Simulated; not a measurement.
# Ti2O: one candidate structure, part 2 of 2

Where does Ti2O go from the start given, structure reported for this formula (P-3m1, No. 164)?

DFT PBE, scalar-relativistic, plane waves, PAW. The steps go on from the part before.

### Step 4. The relaxation

Input file input.yaml:

```yaml
crystal:
  lattice:
    - [2.9832945874, 0.0, 0.0]
    - [-1.4916472937, 2.5836088997, 0.0]
    - [0.0, 0.0, 4.7875981896]
  atoms:
    - { symbol: Ti, position: [0.6666666667, 0.3333333333, 0.2651111561] }
    - { symbol: Ti, position: [0.3333333333, 0.6666666667, 0.7348888439] }
    - { symbol: O, position: [0.0, 0.0, 0.0] }
basis:
  ecutwfc: 420
kpoints:
  mp_grid: { grid: [18, 18, 10] }
hamiltonian:
  xc: pbe
scf:
  occupations: { method: gaussian, width: 0.1 }
output:
  forces: true
  stress: true
  eigenvalues: true
relax:
  adjacent_minimum: "off"
  f_tol: 0.01
  max_steps: 80
  cell: { stress_tol: 0.05 }
```

Output:

```text
Warning: RAYON_NUM_THREADS=1 ignored (pool sized by the plan → 1); use --threads N
Engine: dft, aarch64-unknown-linux-gnu
Pseudopotentials: kind: paw
Pseudopotential: Ti, paw, valence charge 12, recommended cutoff 420 eV (normal), Ti.paw
Pseudopotential: O, paw, valence charge 6, recommended cutoff 420 eV (normal), O.paw
Functional definition: PBE
  parameter kappa = 0.804
  parameter beta = 0.06672455060314922
  exchange = pbe_x(kappa = kappa, mu = beta*pi^2/3)
  correlation = pbe_c(beta = beta)
Crystal: 3 atoms, lattice volume = 36.901 Å³
Basis set: ecut = 420 eV, 713 PW (Γ), exchange–correlation on 40×40×72 points (8 copies of the dense FFT grid, shifted against one another)
Bands: 19, of which v1, the nominal top of the filled ones, is band 15 counted from 1 (14 counted from 0)
Symmetry: 12 space group operations
Space group: P-3m1 (ITA 164), of the structure as read, at distance tolerance 3.3e-5 Å
k-points: 330 of 3240
Non-local potential: Ti, projectors of the file, l = 0: 3, l = 1: 2, l = 2: 3, l = 3: 1
Non-local potential: O, projectors of the file, l = 0: 2, l = 1: 2, l = 2: 1
PAW form: soft (Blöchl's): semilocal exchange-correlation on the pseudo side does not see the compensation charge
PAW one-centre angular grid: Ti, 590 points (default); XC on 64 Gauss nodes
PAW one-centre angular grid: O, 110 points (default); XC on 64 Gauss nodes
Initial density: superposition of atomic densities (neutral atoms: chi_scale 0, normalization atom), corrected by the library's trained network
Initial wavefunctions: pseudopotential atomic-orbital guess
Functional: x = pbe(κ = 0.804, μ = 0.2195149727645171), c = pbe(β = 0.06672455060314922)
SCF iter   1: F=—  HF=-5569.709604 eV  |F-HF|=—  |Δ(HF+E_count)|=         —  Δρ=7.21e-3  dr2=1.74e-2  ethr=1.77e-3  ⟨swp⟩=4.2  Hψ=23634  notcnv=0
preconditioner: auto → Kerker (q_TF=auto, 2.636 Å⁻¹)  [metal: Δε(μ)=0.029 eV  Ē_g=8.027 eV  σ=0.100 eV  W_gap=0.16  n_scr=10 (ndim 8)  ℏωp=22.9 eV  f_vac=0.000  D(μ)=1.09/eV (n_scr^D=2)]
SCF iter   2: F=—  HF=-5569.707601 eV  |F-HF|=—  |Δ(HF+E_count)|=   2.00e-3  Δρ=4.16e-3  dr2=7.83e-3  ethr=5.82e-5  ⟨swp⟩=1.0  Hψ=8910  notcnv=0
SCF iter   3: F=—  HF=-5569.706317 eV  |F-HF|=—  |Δ(HF+E_count)|=   1.28e-3  Δρ=8.68e-4  dr2=6.61e-4  ethr=2.61e-5  ⟨swp⟩=2.0  Hψ=7274  notcnv=0
SCF iter   4: F=—  HF=-5569.706150 eV  |F-HF|=—  |Δ(HF+E_count)|=   1.67e-4  Δρ=3.48e-4  dr2=8.70e-5  ethr=2.20e-6  ⟨swp⟩=2.0  Hψ=8185  notcnv=0
SCF iter   5: F=—  HF=-5569.706149 eV  |F-HF|=—  |Δ(HF+E_count)|=   3.88e-7  Δρ=1.02e-4  dr2=3.68e-6  ethr=2.90e-7  ⟨swp⟩=2.0  Hψ=8028  notcnv=0
SCF iter   6: F=—  HF=-5569.706149 eV  |F-HF|=—  |Δ(HF+E_count)|=   3.41e-7  Δρ=2.20e-5  dr2=1.74e-7  ethr=1.23e-8  ⟨swp⟩=2.1  Hψ=8180  notcnv=0
SCF iter   7: F=-5569.706149 eV  HF=-5569.706149 eV  |F-HF|=2.78e-9  |Δ(HF+E_count)|=   1.24e-8  Δρ=4.63e-6  dr2=7.84e-9  ethr=3.33e-10  ⟨swp⟩=4.5  Hψ=21250  notcnv=0
SCF 1 converged in 7 iterations: F = -5569.706149 eV  dr2 = 7.84e-9
relax step   1: F+E_penalty+E_count = -5569.70614888 eV  Δ(F+E_penalty+E_count) = +0.000e0 eV  max|allowed force component| = 4.629e-2 eV/Å  Δτ_max = 0.0000 Å  P = +0.224 GPa  Ω = 36.901 Å³  (7 SCF iters, dr2 threshold 1.00e-7 eV, accepted)
Crystal: 3 atoms, lattice volume = 36.892 Å³
Basis set: ecut = 420 eV, 701 PW (Γ), exchange–correlation on 40×40×72 points (8 copies of the dense FFT grid, shifted against one another)
Initial density: handed on by an earlier stage of this run
Initial wavefunctions: those handed on with the density
iter 1 solved again at ethr=9.75e-7 eV; its pass at ethr=3.10e-3 eV (dr2=2.92e-4 eV) is discarded
SCF iter   1: F=—  HF=-5569.706623 eV  |F-HF|=—  |Δ(HF+E_count)|=         —  Δρ=7.76e-4  dr2=3.16e-4  ethr=9.75e-7  ⟨swp⟩=2.0  Hψ=39564  notcnv=0
preconditioner: auto → Kerker (q_TF=auto, 2.636 Å⁻¹)  [metal: Δε(μ)=0.018 eV  Ē_g=8.028 eV  σ=0.100 eV  W_gap=0.10  n_scr=10 (ndim 8)  ℏωp=22.9 eV  f_vac=0.000  D(μ)=1.10/eV (n_scr^D=2)]
SCF iter   2: F=—  HF=-5569.706567 eV  |F-HF|=—  |Δ(HF+E_count)|=   5.52e-5  Δρ=4.44e-4  dr2=1.38e-4  ethr=9.75e-7  ⟨swp⟩=1.0  Hψ=6270  notcnv=0
SCF iter   3: F=—  HF=-5569.706544 eV  |F-HF|=—  |Δ(HF+E_count)|=   2.39e-5  Δρ=1.04e-4  dr2=1.28e-5  ethr=4.60e-7  ⟨swp⟩=2.2  Hψ=7739  notcnv=0
SCF iter   4: F=—  HF=-5569.706540 eV  |F-HF|=—  |Δ(HF+E_count)|=   3.96e-6  Δρ=4.43e-5  dr2=9.81e-7  ethr=4.28e-8  ⟨swp⟩=2.1  Hψ=7680  notcnv=0
iter 5 did not close the SCF: its close was put off for the readings that it lacked (scf_convergence_deferred on its scf_iter line)
SCF iter   5: F=-5569.706539 eV  HF=-5569.706539 eV  |F-HF|=1.63e-8  |Δ(HF+E_count)|=   1.70e-7  Δρ=1.59e-5  dr2=5.28e-8  ethr=3.27e-9  ⟨swp⟩=3.0  Hψ=11428  notcnv=0
SCF iter   6: F=-5569.706539 eV  HF=-5569.706539 eV  |F-HF|=8.40e-10  |Δ(HF+E_count)|=  8.52e-10  Δρ=2.99e-6  dr2=2.39e-9  ethr=1.76e-10  ⟨swp⟩=2.1  Hψ=20124  notcnv=0
the search or the solves at the SCF's close seem to have found levels that the self-consistency loop had missed (the run counts 2). By its estimate they hold under 1e-12 electrons; where the run keeps them, the occupations were computed again with them
SCF 2 converged in 6 iterations: F = -5569.706539 eV  dr2 = 2.39e-9
relax step   2: F+E_penalty+E_count = -5569.70653944 eV  Δ(F+E_penalty+E_count) = -3.906e-4 eV  max|allowed force component| = 5.657e-2 eV/Å  Δτ_max = 0.0018 Å  P = +0.231 GPa  Ω = 36.892 Å³  energy of the carried Pulay correction = +2.000e-5 eV  (6 SCF iters, dr2 threshold 3.00e-7 eV, accepted)
Crystal: 3 atoms, lattice volume = 36.995 Å³
iter 1 solved again at ethr=5.52e-7 eV; its pass at ethr=3.10e-3 eV (dr2=1.66e-4 eV) is discarded
SCF iter   1: F=—  HF=-5569.706501 eV  |F-HF|=—  |Δ(HF+E_count)|=         —  Δρ=5.21e-4  dr2=1.56e-4  ethr=5.52e-7  ⟨swp⟩=2.4  Hψ=39413  notcnv=0
preconditioner: auto → Kerker (q_TF=auto, 2.635 Å⁻¹)  [metal: Δε(μ)=0.019 eV  Ē_g=8.002 eV  σ=0.100 eV  W_gap=0.11  n_scr=10 (ndim 8)  ℏωp=22.8 eV  f_vac=0.000  D(μ)=1.10/eV (n_scr^D=2)]
SCF iter   2: F=—  HF=-5569.706499 eV  |F-HF|=—  |Δ(HF+E_count)|=   1.90e-6  Δρ=2.84e-4  dr2=6.62e-5  ethr=5.18e-7  ⟨swp⟩=1.0  Hψ=6270  notcnv=0
SCF iter   3: F=—  HF=-5569.706483 eV  |F-HF|=—  |Δ(HF+E_count)|=   1.63e-5  Δρ=8.51e-5  dr2=8.47e-6  ethr=2.21e-7  ⟨swp⟩=2.0  Hψ=7256  notcnv=0
SCF iter   4: F=—  HF=-5569.706481 eV  |F-HF|=—  |Δ(HF+E_count)|=   2.20e-6  Δρ=3.72e-5  dr2=4.86e-7  ethr=2.82e-8  ⟨swp⟩=2.0  Hψ=7960  notcnv=0
iter 5 did not close the SCF: its close was put off for the readings that it lacked (scf_convergence_deferred on its scf_iter line)
SCF iter   5: F=-5569.706481 eV  HF=-5569.706481 eV  |F-HF|=2.10e-10  |Δ(HF+E_count)|=   6.00e-8  Δρ=7.01e-6  dr2=1.39e-8  ethr=1.62e-9  ⟨swp⟩=2.0  Hψ=8175  notcnv=0
SCF iter   6: F=-5569.706481 eV  HF=-5569.706481 eV  |F-HF|=6.12e-10  |Δ(HF+E_count)|=   1.66e-9  Δρ=1.98e-6  dr2=1.38e-9  ethr=4.64e-11  ⟨swp⟩=1.6  Hψ=18888  notcnv=0
SCF 3 converged in 6 iterations: F = -5569.706481 eV  dr2 = 1.38e-9
relax step   3: F+E_penalty+E_count = -5569.70648075 eV  Δ(F+E_penalty+E_count) = +5.869e-5 eV  max|allowed force component| = 4.466e-3 eV/Å  Δτ_max = 0.0034 Å  P = -0.351 GPa  Ω = 36.995 Å³  energy of the carried Pulay correction = -2.000e-4 eV  (6 SCF iters, dr2 threshold 3.00e-7 eV, accepted)
Crystal: 3 atoms, lattice volume = 36.931 Å³
iter 1 solved again at ethr=5.91e-8 eV; its pass at ethr=3.10e-3 eV (dr2=1.77e-5 eV) is discarded
SCF iter   1: F=—  HF=-5569.706682 eV  |F-HF|=—  |Δ(HF+E_count)|=         —  Δρ=1.12e-4  dr2=1.63e-5  ethr=5.91e-8  ⟨swp⟩=2.4  Hψ=39394  notcnv=0
preconditioner: auto → Kerker (q_TF=auto, 2.635 Å⁻¹)  [metal: Δε(μ)=0.020 eV  Ē_g=8.014 eV  σ=0.100 eV  W_gap=0.11  n_scr=10 (ndim 8)  ℏωp=22.9 eV  f_vac=0.000  D(μ)=1.10/eV (n_scr^D=2)]
SCF iter   2: F=—  HF=-5569.706695 eV  |F-HF|=—  |Δ(HF+E_count)|=   1.32e-5  Δρ=7.38e-5  dr2=7.62e-6  ethr=5.44e-8  ⟨swp⟩=1.0  Hψ=6270  notcnv=0
SCF iter   3: F=—  HF=-5569.706693 eV  |F-HF|=—  |Δ(HF+E_count)|=   2.03e-6  Δρ=1.98e-5  dr2=4.02e-7  ethr=2.54e-8  ⟨swp⟩=2.0  Hψ=7450  notcnv=0
iter 4 did not close the SCF: its close was put off for the readings that it lacked (scf_convergence_deferred on its scf_iter line)
SCF iter   4: F=-5569.706693 eV  HF=-5569.706693 eV  |F-HF|=5.71e-9  |Δ(HF+E_count)|=   1.06e-7  Δρ=6.93e-6  dr2=1.89e-8  ethr=1.34e-9  ⟨swp⟩=2.0  Hψ=8044  notcnv=0
iter 5 did not close the SCF: its close was put off for the readings that it lacked (scf_convergence_deferred on its scf_iter line)
SCF iter   5: F=-5569.706693 eV  HF=-5569.706693 eV  |F-HF|=3.19e-10  |Δ(HF+E_count)|=  3.69e-10  Δρ=1.49e-6  dr2=8.72e-10  ethr=6.28e-11  ⟨swp⟩=2.1  Hψ=8385  notcnv=0
SCF iter   6: F=-5569.706693 eV  HF=-5569.706693 eV  |F-HF|=2.82e-11  |Δ(HF+E_count)|=  1.20e-10  Δρ=4.33e-7  dr2=7.14e-11  ethr=2.91e-12  ⟨swp⟩=1.0  Hψ=18352  notcnv=0
SCF 4 converged in 6 iterations: F = -5569.706693 eV  dr2 = 7.14e-11
relax step   4: F+E_penalty+E_count = -5569.70669335 eV  Δ(F+E_penalty+E_count) = -2.126e-4 eV  max|allowed force component| = 1.891e-3 eV/Å  Δτ_max = 0.0002 Å  P = -0.023 GPa  Ω = 36.931 Å³  energy of the carried Pulay correction = -6.307e-5 eV  (6 SCF iters, dr2 threshold 3.00e-7 eV, accepted)
Initial wavefunctions: pseudopotential atomic-orbital guess (no wavefunctions were taken with the density)
iter 1 solved again at ethr=7.20e-9 eV; its pass at ethr=3.10e-3 eV (dr2=2.16e-6 eV) is discarded
SCF iter   1: F=—  HF=-5569.706745 eV  |F-HF|=—  |Δ(HF+E_count)|=         —  Δρ=2.18e-5  dr2=2.06e-8  ethr=7.20e-9  ⟨swp⟩=2.9  Hψ=41122  notcnv=0
preconditioner: auto → Kerker (q_TF=auto, 2.635 Å⁻¹)  [metal: Δε(μ)=0.020 eV  Ē_g=8.015 eV  σ=0.100 eV  W_gap=0.11  n_scr=10 (ndim 8)  ℏωp=22.9 eV  f_vac=0.000  D(μ)=1.10/eV (n_scr^D=2)]
SCF iter   2: F=—  HF=-5569.706760 eV  |F-HF|=—  |Δ(HF+E_count)|=   1.53e-5  Δρ=1.15e-5  dr2=5.52e-9  ethr=6.85e-11  ⟨swp⟩=2.3  Hψ=10684  notcnv=0
iter 3 did not close the SCF: its close was put off for the readings that it lacked (scf_convergence_deferred on its scf_iter line)
SCF iter   3: F=-5569.706760 eV  HF=-5569.706760 eV  |F-HF|=7.37e-11  |Δ(HF+E_count)|=   2.27e-8  Δρ=5.88e-7  dr2=2.45e-11  ethr=1.84e-11  ⟨swp⟩=2.0  Hψ=8188  notcnv=0
iter 4 did not close the SCF: its close was put off for the readings that it lacked (scf_convergence_deferred on its scf_iter line)
SCF iter   4: F=-5569.706760 eV  HF=-5569.706760 eV  |F-HF|=5.46e-12  |Δ(HF+E_count)|=  7.64e-11  Δρ=1.95e-7  dr2=4.70e-12  ethr=1.00e-12  ⟨swp⟩=1.0  Hψ=6270  notcnv=0
iter 5 did not close the SCF: its close was put off for the readings that it lacked (scf_convergence_deferred on its scf_iter line)
SCF iter   5: F=-5569.706760 eV  HF=-5569.706760 eV  |F-HF|=1.82e-12  |Δ(HF+E_count)|=  5.46e-12  Δρ=4.16e-8  dr2=6.69e-13  ethr=1.00e-12  ⟨swp⟩=1.0  Hψ=6270  notcnv=0
iter 6 did not close the SCF: its close was put off for the readings that it lacked (scf_convergence_deferred on its scf_iter line)
SCF iter   6: F=-5569.706760 eV  HF=-5569.706760 eV  |F-HF|=0.00e0  |Δ(HF+E_count)|=  9.09e-13  Δρ=1.57e-8  dr2=9.36e-14  ethr=1.00e-12  ⟨swp⟩=1.0  Hψ=6270  notcnv=0
SCF iter   7: F=-5569.706760 eV  HF=-5569.706760 eV  |F-HF|=0.00e0  |Δ(HF+E_count)|=  9.09e-13  Δρ=5.46e-9  dr2=1.60e-14  ethr=1.00e-12  ⟨swp⟩=2.9  Hψ=19459  notcnv=0
SCF 5 converged in 7 iterations: F = -5569.706760 eV  dr2 = 1.60e-14
relax step   5: F+E_penalty+E_count = -5569.70676013 eV  Δ(F+E_penalty+E_count) = -6.678e-5 eV  max|allowed force component| = 1.879e-3 eV/Å  Δτ_max = 0.0000 Å  P = -0.019 GPa  Ω = 36.931 Å³  stress off target by 2.89e-2 GPa  SCF on the basis re-selected at this cell (its energy is not comparable with the rows above)  (7 SCF iters)
basis re-selected at this cell: Δ(F+E_penalty+E_count) = -6.678e-5 eV, ΔP = +0.004 GPa vs the last step (what re-selecting the basis moved, of the pressure what is left beyond the Pulay correction that the steps carried, after the strain that the cell walked since its last selection, with what the two solves' SCF thresholds leave and, on support functions, any second-order correction that the steps lacked; it is no measure of the basis error at this ecutwfc). This SCF's stress stands 2.89e-2 GPa from its target on what of the cell is left free (relax.cell.stress_tol is 5.00e-2 GPa) and its largest allowed force component is 1.88e-3 eV/Å (relax.f_tol is 1.00e-2 eV/Å): within both
SCF converged after 7 iterations
Free energy (F): -5569.706760 eV
Harris-Foulkes:  -5569.706760 eV  (|F-HF|=0.00e0)
Internal energy: -5569.701273 eV  (E = F + TS)
E sigma→0 (E₀):  -5569.704016 eV
Entropy (-TS):   -0.005488 eV (-1.829 meV/atom)
Fermi energy:    15.086554 eV
--- Per-component energies (eV) ---
  E_band       = -268.796462
  E_kinetic    = 722.441752
  E_local      = -1781.022217  (includes V_loc(G=0)·N_el)
  E_nonlocal   = 63.048423
  E_hartree    = 721.865814
  E_xc         = -270.340899
  E_vxc        = -340.355197  (∫ρ·V_xc dr)
  E_paw        = -2252.890191  (= ΣΔE_a)
  E_vpaw       = -376.643507  (= ΣTr[D̂ρ^β])
  E_aug_tail   = 0.002657  (compensation charges beyond the density's cutoff)
  E_ewald      = -2772.806612
  E_smearing   = -0.005488  (= −TS)
  E_closure    = -0.000000  (closes the sum)
  Σ components = -5569.706760   (vs F -5569.706760, Δ=0.00e0)
--- Forces (eV/Å), atoms counted from 1 ---
  atom   1  Ti    -0.00000000    -0.00000000     0.00187886
  atom   2  Ti     0.00000000     0.00000000    -0.00187886
  atom   3  O      0.00000000     0.00000000     0.00000000
  max |Σ_I F_I| component: 4.63e-18 eV/Å
--- Stress (GPa, compression-positive) ---
       -0.028928      -0.000000       0.000000
        0.000000      -0.028928      -0.000000
        0.000000      -0.000000      -0.000008
  P = ⅓ Tr σ = -0.0193 GPa (-0.193 kbar)
--- Band table (eV; the first three rows and the last of 330) ---
  k-point 0: bands = ["-42.1468", "-42.0291", "-18.7758", "-18.1681", "-18.1681", "-18.0874", "-18.0874", "-18.0810", "-5.9948", "7.4831", "9.0727", "9.0727", "11.3596", "14.9482", "15.2809", "15.6256", "15.6256", "16.1627", "16.1627"]
  k-point 1: bands = ["-42.1443", "-42.0317", "-18.7597", "-18.1667", "-18.1667", "-18.0989", "-18.0888", "-18.0888", "-5.9898", "7.4380", "9.0663", "9.0663", "11.4804", "14.7577", "15.4730", "15.5952", "15.5952", "16.0546", "16.0546"]
  k-point 2: bands = ["-42.1372", "-42.0389", "-18.7130", "-18.1628", "-18.1628", "-18.1504", "-18.0926", "-18.0926", "-5.9765", "7.3270", "9.0503", "9.0503", "11.8132", "14.4680", "15.4760", "15.4760", "15.7549", "16.1631", "16.1631"]
  k-point 329: bands = ["-42.0148", "-42.0148", "-18.5658", "-18.5658", "-18.4732", "-18.4730", "-18.1709", "-18.1709", "-5.5147", "7.5348", "7.5348", "8.2660", "13.7977", "14.3142", "14.3142", "16.1971", "16.1971", "16.4241", "17.7996"]
--- Relaxed structure (4 steps of the walk, 4 accepted, 1 SCFs on fresh bases) ---
  F+E_penalty+E_count = -5569.70676013 eV   max|allowed force component| = 1.879e-3 eV/Å   (the final SCF, on the basis selected at the relaxed cell)
  cell:  # Å, volume = 36.9307 Å³
    - [2.978988499447106, 2.7612755013312776e-33, 2.48652511680924e-19]
    - [-1.489494249723553, 2.579879718102879, -1.2432625584047103e-19]
    - [3.990381371594952e-19, -1.957158134515225e-32, 4.805291257773171]
  atoms:
    - { symbol: Ti, position: [0.6666666666666666, 0.3333333333333333, 0.2661670483303402] }
    - { symbol: Ti, position: [0.3333333333333333, 0.6666666666666666, 0.7338329516696598] }
    - { symbol: O, position: [6.893776626009733e-36, 1.423586678964581e-35, 2.263919769706678e-72] }
```

Run time: 63 s. Hardware: 1 thread of an Arm CPU, shared host; peak memory 0.49 GiB.

Relaxation path:

```
step  E - E(step 1) (eV/cell)  largest force component (eV/Å)  pressure (GPa)  volume (Å³)
   1                   0.0000                          0.0463            0.22        36.90
   2                  -0.0004                          0.0566            0.23        36.89
   3                  -0.0003                          0.0045           -0.35        36.99
   4                  -0.0005                          0.0019           -0.02        36.93
   5                  -0.0006                          0.0019           -0.02        36.93
```

Step 1 is the start. Step 5 repeats the geometry before it on a plane-wave basis chosen anew for that cell, so its energy need not be comparable with the rows above.

|  | before | after | change |
| --- | --- | --- | --- |
| a (Å) | 2.983 | 2.979 | -0.1 % |
| b (Å) | 2.983 | 2.979 | -0.1 % |
| c (Å) | 4.788 | 4.805 | +0.4 % |
| volume (Å³/atom) | 12.30 | 12.31 | +0.1 % |
| shortest distance (Å) | 2.140 | 2.143 | +0.2 % |
| space group (0.01 Å) | P-3m1 | P-3m1 | same |

The run keeps the 12 symmetry operations of the start, so it could not have lowered the symmetry.

### Step 5. Results

The summary covers parts 1 to 2. Changes of volume or cell count from the first structure of part 1.

Formation energies count from the elements, computed with the same settings in runs not shown here.

| quantity | value |
| --- | --- |
| cell | a = 2.979 Å, b = 2.979 Å, c = 4.805 Å, α = 90.00°, β = 90.00°, γ = 120.00° |
| space group | P-3m1 (No. 164) |
| volume | 12.31 Å³/atom |
| gap on the mesh | none (metal) |
| formation energy from the elements | -1.801 eV/atom |

**Reading.** The space group stayed P-3m1, and from the first guess the volume went from 11.60 to 12.31 Å³/atom. With -1.80 eV/atom it lies under the elements, which doesn't yet make it stable against other compounds of them. A spin-polarised run here lost its starting moments, which speaks against magnetism, though one start doesn't rule it out.
